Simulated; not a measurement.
# HfO2: response to strain

Aim: deform HfO2 (equal xy, yz and zx engineering shear strains of -1 %) and compute stress, forces and field gradients with LAPW, PAW and all-electron datasets made for the crystal.

Computed with an electronic-structure code (DFT LDA, scalar-relativistic, unless a step's input says otherwise).

### 1 Starting point

It takes space group Fm-3m (No. 225, cubic). Conventional cell: a = 5.115 Å, b = 5.115 Å, c = 5.115 Å, α = 90.00°, β = 90.00°, γ = 90.00°. Hf (site symmetry m-3m) has 8 O at 2.21 Å as nearest neighbours. O (site symmetry -43m) is surrounded by 4 Hf at 2.21 Å.

Structure file:

```xyz
3
Lattice="0.0000 2.5575 2.5575 2.5575 0.0000 2.5575 2.5575 2.5575 0.0000" Properties=species:S:1:pos:R:3 pbc="T T T"
Hf    0.0000    0.0000    0.0000
O     1.2788    1.2788    1.2788
O     3.8363    3.8363    3.8363
```

Atoms are numbered in the order of the input: Hf1, O2, O3.

### 2 After the deformation

Space group Fm-3m before, R-3m after.

### 3 All-electron LAPW

Contents of input.yaml:

```yaml
crystal:
  lattice:
    - [-0.025575, 2.5447125, 2.5447125]
    - [2.5447125, -0.025575, 2.5447125]
    - [2.5447125, 2.5447125, -0.025575]
  atoms:
    - { symbol: Hf, position: [0.0, 0.0, 0.0] }
    - { symbol: O, position: [0.25, 0.25, 0.25] }
    - { symbol: O, position: [0.75, 0.75, 0.75] }
kpoints:
  mp_grid: { grid: [9, 9, 9] }
  band_path:
    path:
      - [0.0, 0.0, 0.0]
      - [0.5, 0.5, 0.5]
      - [0.2525443832, 0.5, 0.7474556168]
      - [-0.2525443832, 0.2525443832, 0.5]
      - [0.0, 0.0, 0.5]
      - [0.0, 0.0, 0.0]
      - [-0.3762721916, 0.0, 0.3762721916]
      - [0.0, 0.3762721916, 0.6237278084]
      - [0.0, 0.5, 0.5]
    npoints: 5
scf:
  occupations: { method: fermi_dirac, width: 0.01 }
hamiltonian:
  xc: lda
  pseudopotentials: { kind: all_electron, lapw: { basis_error: 0.001 } }
output:
  forces: true
  stress: true
  eigenvalues: true
```

Run with:

```
> dft run input.yaml --threads 1 --pin off --max-ram 6144MiB --backend cpu --events-out ev --progress --plain --runs-dir out
```

Output:

```text
LAPW: plane waves up to 9.982 Å⁻¹, error target 1.0e-3 eV per atom; small_component_spin mean_spin; O in spheres of 0.941 Å, 8 of its electrons in bands, Dirac shells []; Hf in spheres of 1.252 Å, 44 of its electrons in bands, Dirac shells []
Engine: dft
Pseudopotentials: kind: all_electron
Pseudopotential: Hf, LAPW, valence charge 44, Koelling and Harmon's equation, gaussian nucleus
Pseudopotential: O, LAPW, valence charge 8, Koelling and Harmon's equation, gaussian nucleus
Functional definition: SPW92
  exchange = slater_x
  correlation = pw_c
Crystal: 3 atoms, lattice volume = 33.454 Å³
Basis set: ecut = 379.631242902916 eV, 537 PW (Γ), exchange–correlation at level 2
Bands: 36, of which v1, the nominal top of the filled ones, is band 30 counted from 1 (29 counted from 0)
Symmetry: 12 space group operations
Space group: R-3m (ITA 166), of the structure as read, at distance tolerance 3.2e-5 Å
k-points: 85 of 729
Non-local potential: Hf, projectors of the file, none
Non-local potential: O, projectors of the file, none
Initial density: superposition of atomic densities (chi_scale 0.1, normalization cell, long waves kept (reshape's long-wave potential 0.00 eV rms))
Initial wavefunctions: plane waves of lowest kinetic energy (no species holds an atomic orbital)
Functional: x = slater, c = lda
iter 1 solved again at ethr=1.27e-2 eV; its pass at ethr=1.00e-1 eV (dr2=7.60e0 eV) is discarded
SCF iter   1: F=—  HF=-414088.073284 eV  |F-HF|=—  |Δ(HF+E_count)|=         —  Δρ=1.40e-1  dr2=7.60e0  ethr=1.27e-2  ⟨swp⟩=2.0  Hψ=18906  notcnv=0
preconditioner: auto → none  [insulator: Δε(μ)=6.850 eV  Ē_g=19.333 eV  σ=0.010 eV  W_gap=1.00  n_scr=14 (ndim 8)  ℏωp=38.5 eV  f_vac=0.053  D(μ)=0.00/eV (n_scr^D=0)  ε∞_Penn≈5.0]
SCF iter   2: F=—  HF=-414085.513692 eV  |F-HF|=—  |Δ(HF+E_count)|=    2.56e0  Δρ=6.75e-2  dr2=1.44e0  ethr=1.27e-2  ⟨swp⟩=3.0  Hψ=9255  notcnv=0
SCF iter   3: F=—  HF=-414083.991010 eV  |F-HF|=—  |Δ(HF+E_count)|=    1.52e0  Δρ=2.44e-2  dr2=2.36e-1  ethr=2.40e-3  ⟨swp⟩=3.0  Hψ=10008  notcnv=0
iter 4 solved again at ethr=1.02e-5 eV; its pass at ethr=3.94e-4 eV (dr2=6.12e-3 eV) is discarded
SCF iter   4: F=—  HF=-414083.943133 eV  |F-HF|=—  |Δ(HF+E_count)|=         —  Δρ=3.98e-3  dr2=6.12e-3  ethr=1.02e-5  ⟨swp⟩=2.0  Hψ=16468  notcnv=0
the basis was enlarged: its passes take 205.0 KiB over the memory plan, 1 of 1 planned eigensolver slots
SCF iter   5: F=—  HF=-414083.920008 eV  |F-HF|=—  |Δ(HF+E_count)|=   2.31e-2  Δρ=5.25e-3  dr2=1.18e-2  ethr=1.02e-5  ⟨swp⟩=2.0  Hψ=9775  notcnv=0
SCF iter   6: F=—  HF=-414083.915414 eV  |F-HF|=—  |Δ(HF+E_count)|=   4.59e-3  Δρ=2.28e-3  dr2=2.19e-3  ethr=1.02e-5  ⟨swp⟩=2.0  Hψ=9771  notcnv=0
SCF iter   7: F=—  HF=-414083.914196 eV  |F-HF|=—  |Δ(HF+E_count)|=   1.22e-3  Δρ=1.25e-4  dr2=3.46e-6  ethr=3.65e-6  ⟨swp⟩=2.0  Hψ=9757  notcnv=0
SCF iter   8: F=—  HF=-414083.914195 eV  |F-HF|=—  |Δ(HF+E_count)|=   1.58e-6  Δρ=5.32e-5  dr2=1.27e-6  ethr=5.76e-9  ⟨swp⟩=3.0  Hψ=9507  notcnv=0
SCF iter   9: F=-414083.914194 eV  HF=-414083.914194 eV  |F-HF|=1.14e-7  |Δ(HF+E_count)|=   4.25e-7  Δρ=1.45e-5  dr2=9.40e-8  ethr=2.11e-9  ⟨swp⟩=2.0  Hψ=9265  notcnv=0
SCF 1 converged in 9 iterations: F = -414083.914194 eV  dr2 = 9.40e-8
NSCF: frozen V_eff on 41 k-points
SCF converged after 9 iterations
Free energy (F): -414083.914194 eV
Harris-Foulkes:  -414083.914194 eV  (|F-HF|=1.14e-7)
Internal energy: -414083.914194 eV  (E = F + TS)
E sigma→0 (E₀):  -414083.914194 eV
Fermi energy:    17.131842 eV
--- Per-component energies (eV) ---
  E_band       = -6875.906141
  E_kinetic    = 460140.792825
  E_xc         = -8610.298605
  E_electrostatic = -865614.408414  (all electrons and nuclei)
  E_smearing   = -0.000000  (= −TS)
  E_closure    = 0.000000  (closes the sum)
  E_atoms      = -414053.704945  (free atoms, spherical and without spin; not in F)
  Σ components = -414083.914194   (vs F -414083.914194, Δ=0.00e0)
  Basis errors (estimates in eV, not in F): energy 4.0e-4 per atom: plane waves 3.5e-4 (2.1e-4 summed), levels above the bands 0.0e0, relativity 9.4e-9, radial functions 4.5e-5, core shells 3.6e-11; eigenvalues (radial functions only) 1.1e-5; not estimated: angular momenta, meshes, grids; target (lapw.basis_error) 1.0e-3; muffin-tin radii O 0.941 Å, Hf 1.252 Å
--- Forces (eV/Å), atoms counted from 1 ---
  atom   1  Hf     0.00000000     0.00000000    -0.00000000
  atom   2  O      0.05483831     0.05483831     0.05483831
  atom   3  O     -0.05483831    -0.05483831    -0.05483831
  max |Σ_I F_I| component: 1.39e-17 eV/Å
--- Stress (GPa, compression-positive) ---
      -16.388962       0.793103       0.793103
        0.793103     -16.388962       0.793103
        0.793103       0.793103     -16.388962
  P = ⅓ Tr σ = -16.3890 GPa (-163.890 kbar)
--- Band table (eV; the first three rows and the last of 85) ---
  k-point 0: bands = ["-489.1579", "-484.8738", "-484.8738", "-356.3386", "-356.3386", "-356.3341", "-184.7455", "-184.7455", "-184.7221", "-184.7221", "-184.7175", "-45.7085", "-14.2523", "-14.2523", "-14.2461", "-2.9943", "-0.1449", "4.3052", "4.3058", "4.3058", "4.3634", "4.3691", "4.3691", "4.5798", "10.0732", "10.0732", "10.1026", "14.7514", "14.7680", "14.7680", "18.9994", "18.9994", "20.7765", "25.3599", "25.3599", "25.5365"]
  k-point 1: bands = ["-489.1579", "-484.8738", "-484.8738", "-356.3386", "-356.3386", "-356.3341", "-184.7455", "-184.7455", "-184.7221", "-184.7221", "-184.7175", "-45.7071", "-14.3002", "-14.2573", "-14.2524", "-2.8373", "-0.2558", "4.3075", "4.3082", "4.3086", "4.3597", "4.3649", "4.3689", "4.5429", "10.1911", "10.2170", "10.4102", "14.3898", "14.5281", "14.5343", "19.2257", "19.2313", "21.2783", "24.8027", "25.1488", "25.3122"]
  k-point 2: bands = ["-489.1579", "-484.8738", "-484.8738", "-356.3386", "-356.3386", "-356.3341", "-184.7455", "-184.7455", "-184.7221", "-184.7221", "-184.7175", "-45.7036", "-14.4198", "-14.2701", "-14.2665", "-2.4409", "-0.5077", "4.3128", "4.3134", "4.3174", "4.3511", "4.3557", "4.3690", "4.4707", "10.4942", "10.5195", "11.2216", "13.5961", "14.0677", "14.0788", "19.6096", "19.6370", "22.0502", "24.0751", "24.7330", "24.9017"]
  k-point 84: bands = ["-489.1579", "-484.8738", "-484.8738", "-356.3386", "-356.3386", "-356.3341", "-184.7455", "-184.7455", "-184.7221", "-184.7221", "-184.7175", "-45.6949", "-14.6415", "-14.3370", "-14.3075", "-1.6613", "-0.7925", "4.3174", "4.3174", "4.3407", "4.3487", "4.3491", "4.3610", "4.3820", "10.8457", "11.2757", "11.8203", "13.1421", "13.3579", "13.8459", "19.6922", "19.9127", "22.2031", "23.6705", "24.1874", "24.8633"]
```

Wall time 51 s (1 thread of Arm Neoverse V2, shared host); peak memory 0.54 GiB.

This run gives: pressure -16.39 GPa; gap 3.50 eV, direct at F; largest force 0.095 eV/Å.

### 4 Frozen-core PAW

Contents of input.yaml:

```yaml
crystal:
  lattice:
    - [-0.025575, 2.5447125, 2.5447125]
    - [2.5447125, -0.025575, 2.5447125]
    - [2.5447125, 2.5447125, -0.025575]
  atoms:
    - { symbol: Hf, position: [0.0, 0.0, 0.0] }
    - { symbol: O, position: [0.25, 0.25, 0.25] }
    - { symbol: O, position: [0.75, 0.75, 0.75] }
kpoints:
  mp_grid: { grid: [9, 9, 9] }
scf:
  occupations: { method: fermi_dirac, width: 0.01 }
hamiltonian:
  xc: lda
  pseudopotentials: { kind: paw }
output:
  forces: true
  stress: true
  eigenvalues: true
  efg: { contact_densities: true }
```

Run with:

```
> dft run input.yaml --threads 1 --pin off --max-ram 6144MiB --backend cpu --events-out ev --progress --plain --runs-dir out
```

Output:

```text
Hf: output.efg is read without spin–orbit coupling, which moves field gradients at and beside such atoms by some per cent and up to a factor of two; PAW files take it under magnetization.noncollinear and magnetization.spin_orbit
Engine: dft
Pseudopotentials: kind: paw
Pseudopotential: Hf, paw, valence charge 26, recommended cutoff 420 eV (normal)
Pseudopotential: O, paw, valence charge 6, recommended cutoff 420 eV (normal)
Functional definition: SPW92
  exchange = slater_x
  correlation = pw_c
Crystal: 3 atoms, lattice volume = 33.454 Å³
Basis set: ecut = 420 eV, 645 PW (Γ)
Bands: 23, of which v1, the nominal top of the filled ones, is band 19 counted from 1 (18 counted from 0)
Symmetry: 12 space group operations
Space group: R-3m (ITA 166), of the structure as read, at distance tolerance 3.2e-5 Å
k-points: 85 of 729
Non-local potential: Hf, projectors of the file, l = 0: 3, l = 1: 2, l = 2: 2, l = 3: 3
Non-local potential: O, projectors of the file, l = 0: 2, l = 1: 2, l = 2: 1
PAW form: soft (Blöchl's): semilocal exchange-correlation on the pseudo side does not see the compensation charge
PAW frozen core: Hf, regenerated for the run's functional, and the local potential with it (the file was generated under x = pbe(κ = 0.804, μ = 0.2195149727645171), c = pbe(β = 0.06672455060314922))
PAW frozen core: O, regenerated for the run's functional, and the local potential with it (the file was generated under x = pbe(κ = 0.804, μ = 0.2195149727645171), c = pbe(β = 0.06672455060314922))
PAW one-centre angular grid: Hf, 590 points (default); XC on 64 Gauss nodes
PAW one-centre angular grid: O, 110 points (default); XC on 64 Gauss nodes
Initial density: superposition of atomic densities (neutral atoms: chi_scale 0, normalization atom), corrected by the library's trained network
Initial wavefunctions: pseudopotential atomic-orbital guess
Functional: x = slater, c = lda
SCF iter   1: F=—  HF=-16592.890445 eV  |F-HF|=—  |Δ(HF+E_count)|=         —  Δρ=1.87e-2  dr2=1.05e-1  ethr=1.77e-3  ⟨swp⟩=5.0  Hψ=7310  notcnv=0
preconditioner: auto → none  [insulator: Δε(μ)=3.381 eV  Ē_g=17.936 eV  σ=0.010 eV  W_gap=1.00  n_scr=14 (ndim 8)  ℏωp=38.5 eV  f_vac=0.065  D(μ)=0.00/eV (n_scr^D=0)  ε∞_Penn≈5.6]
SCF iter   2: F=—  HF=-16592.877660 eV  |F-HF|=—  |Δ(HF+E_count)|=   1.28e-2  Δρ=1.39e-2  dr2=4.91e-2  ethr=2.77e-4  ⟨swp⟩=2.0  Hψ=4236  notcnv=0
SCF iter   3: F=—  HF=-16592.864119 eV  |F-HF|=—  |Δ(HF+E_count)|=   1.35e-2  Δρ=2.36e-3  dr2=6.91e-4  ethr=1.29e-4  ⟨swp⟩=2.0  Hψ=3481  notcnv=0
SCF iter   4: F=—  HF=-16592.863944 eV  |F-HF|=—  |Δ(HF+E_count)|=   1.74e-4  Δρ=4.49e-4  dr2=2.51e-5  ethr=1.82e-6  ⟨swp⟩=2.7  Hψ=3783  notcnv=0
SCF iter   5: F=—  HF=-16592.863917 eV  |F-HF|=—  |Δ(HF+E_count)|=   2.71e-5  Δρ=1.21e-4  dr2=2.51e-6  ethr=6.62e-8  ⟨swp⟩=2.0  Hψ=3249  notcnv=0
SCF iter   6: F=—  HF=-16592.863917 eV  |F-HF|=—  |Δ(HF+E_count)|=   3.41e-7  Δρ=3.96e-5  dr2=4.89e-7  ethr=6.62e-9  ⟨swp⟩=2.0  Hψ=3517  notcnv=0
SCF iter   7: F=-16592.863917 eV  HF=-16592.863917 eV  |F-HF|=1.00e-8  |Δ(HF+E_count)|=   2.12e-7  Δρ=6.78e-6  dr2=1.27e-8  ethr=2.63e-10  ⟨swp⟩=4.6  Hψ=7505  notcnv=0
the search or the solves at the SCF's close seem to have found levels that the self-consistency loop had missed (the run counts 1). By its estimate they hold under 1e-12 electrons; where the run keeps them, the occupations were computed again with them
SCF 1 converged in 7 iterations: F = -16592.863917 eV  dr2 = 1.27e-8
SCF converged after 7 iterations
Free energy (F): -16592.863917 eV
Harris-Foulkes:  -16592.863917 eV  (|F-HF|=1.00e-8)
Internal energy: -16592.863917 eV  (E = F + TS)
E sigma→0 (E₀):  -16592.863917 eV
Fermi energy:    16.881839 eV
--- Per-component energies (eV) ---
  E_band       = 17.791912
  E_kinetic    = 766.634933
  E_local      = -5825.423851  (includes V_loc(G=0)·N_el)
  E_nonlocal   = -1132.337621
  E_hartree    = 2657.316039
  E_xc         = -441.579303
  E_vxc        = -451.884608  (∫ρ·V_xc dr)
  E_paw        = -6978.148708  (= ΣΔE_a)
  E_vpaw       = 1346.157247  (= ΣTr[D̂ρ^β])
  E_aug_tail   = 0.005080  (compensation charges beyond the density's cutoff)
  E_ewald      = -5641.981571
  E_core_change = 2.651086  (= ΣΔE_core)
  E_smearing   = -0.000000  (= −TS)
  E_closure    = 0.000000  (closes the sum)
  Σ components = -16592.863917   (vs F -16592.863917, Δ=0.00e0)
--- Forces (eV/Å), atoms counted from 1 ---
  atom   1  Hf     0.00000000     0.00000000     0.00000000
  atom   2  O      0.05443339     0.05443339     0.05443339
  atom   3  O     -0.05443339    -0.05443339    -0.05443339
  max |Σ_I F_I| component: 6.94e-18 eV/Å
--- Stress (GPa, compression-positive) ---
      -16.465287       0.785135       0.785135
        0.785135     -16.465287       0.785135
        0.785135       0.785135     -16.465287
  P = ⅓ Tr σ = -16.4653 GPa (-164.653 kbar)
--- PAW observables at the nuclei: V_zz in 10²¹ V/m², potentials from the cell's mean, atoms counted from 1 ---
  atom   1  Hf V_zz =    -4.309888   η = 0.0000   by run symmetry: allowed
            electrostatic potential = -14180.144966 V   contact ρ = 7500154.400182 e/Å³
  atom   2  O  V_zz =    -0.146366   η = 0.0000   by run symmetry: allowed
            electrostatic potential = -630.754947 V   contact ρ = 2124.213982 e/Å³
  atom   3  O  V_zz =    -0.146366   η = 0.0000   by run symmetry: allowed
            electrostatic potential = -630.754947 V   contact ρ = 2124.213982 e/Å³
--- Band table (eV; the first three rows and the last of 85) ---
  k-point 0: bands = ["-45.9680", "-14.5097", "-14.5097", "-14.5033", "-3.2456", "-0.3977", "4.0645", "4.0651", "4.0651", "4.1230", "4.1289", "4.1289", "4.3398", "9.8239", "9.8239", "9.8529", "14.4977", "14.5147", "14.5147", "18.7518", "18.7518", "20.5277", "25.1054"]
  k-point 1: bands = ["-45.9665", "-14.5576", "-14.5148", "-14.5096", "-3.0887", "-0.5084", "4.0668", "4.0675", "4.0679", "4.1192", "4.1247", "4.1287", "4.3031", "9.9415", "9.9673", "10.1596", "14.1377", "14.2760", "14.2823", "18.9772", "18.9828", "21.0292", "24.5489"]
  k-point 2: bands = ["-45.9630", "-14.6773", "-14.5275", "-14.5237", "-2.6923", "-0.7599", "4.0721", "4.0727", "4.0767", "4.1107", "4.1155", "4.1288", "4.2310", "10.2445", "10.2696", "10.9699", "13.3452", "13.8166", "13.8274", "19.3593", "19.3866", "21.8006", "23.8228"]
  k-point 84: bands = ["-45.9542", "-14.8990", "-14.5945", "-14.5650", "-1.9123", "-1.0447", "4.0768", "4.0768", "4.1009", "4.1084", "4.1088", "4.1206", "4.1418", "10.5964", "11.0267", "11.5710", "12.8903", "13.1072", "13.5954", "19.4401", "19.6599", "21.9471", "23.4189"]
```

It took 5.8 s on 1 thread of Arm Neoverse V2, shared host; peak memory 0.41 GiB.

In short: pressure -16.47 GPa; gap on the k mesh 3.62 eV (an odd mesh misses the zone boundary); largest force 0.094 eV/Å; Vzz Hf1 -4.31 (η = 0.00), O2 -0.15 (η = 0.00) (10²¹ V/m²).

(Continued in part 2 of 2.)
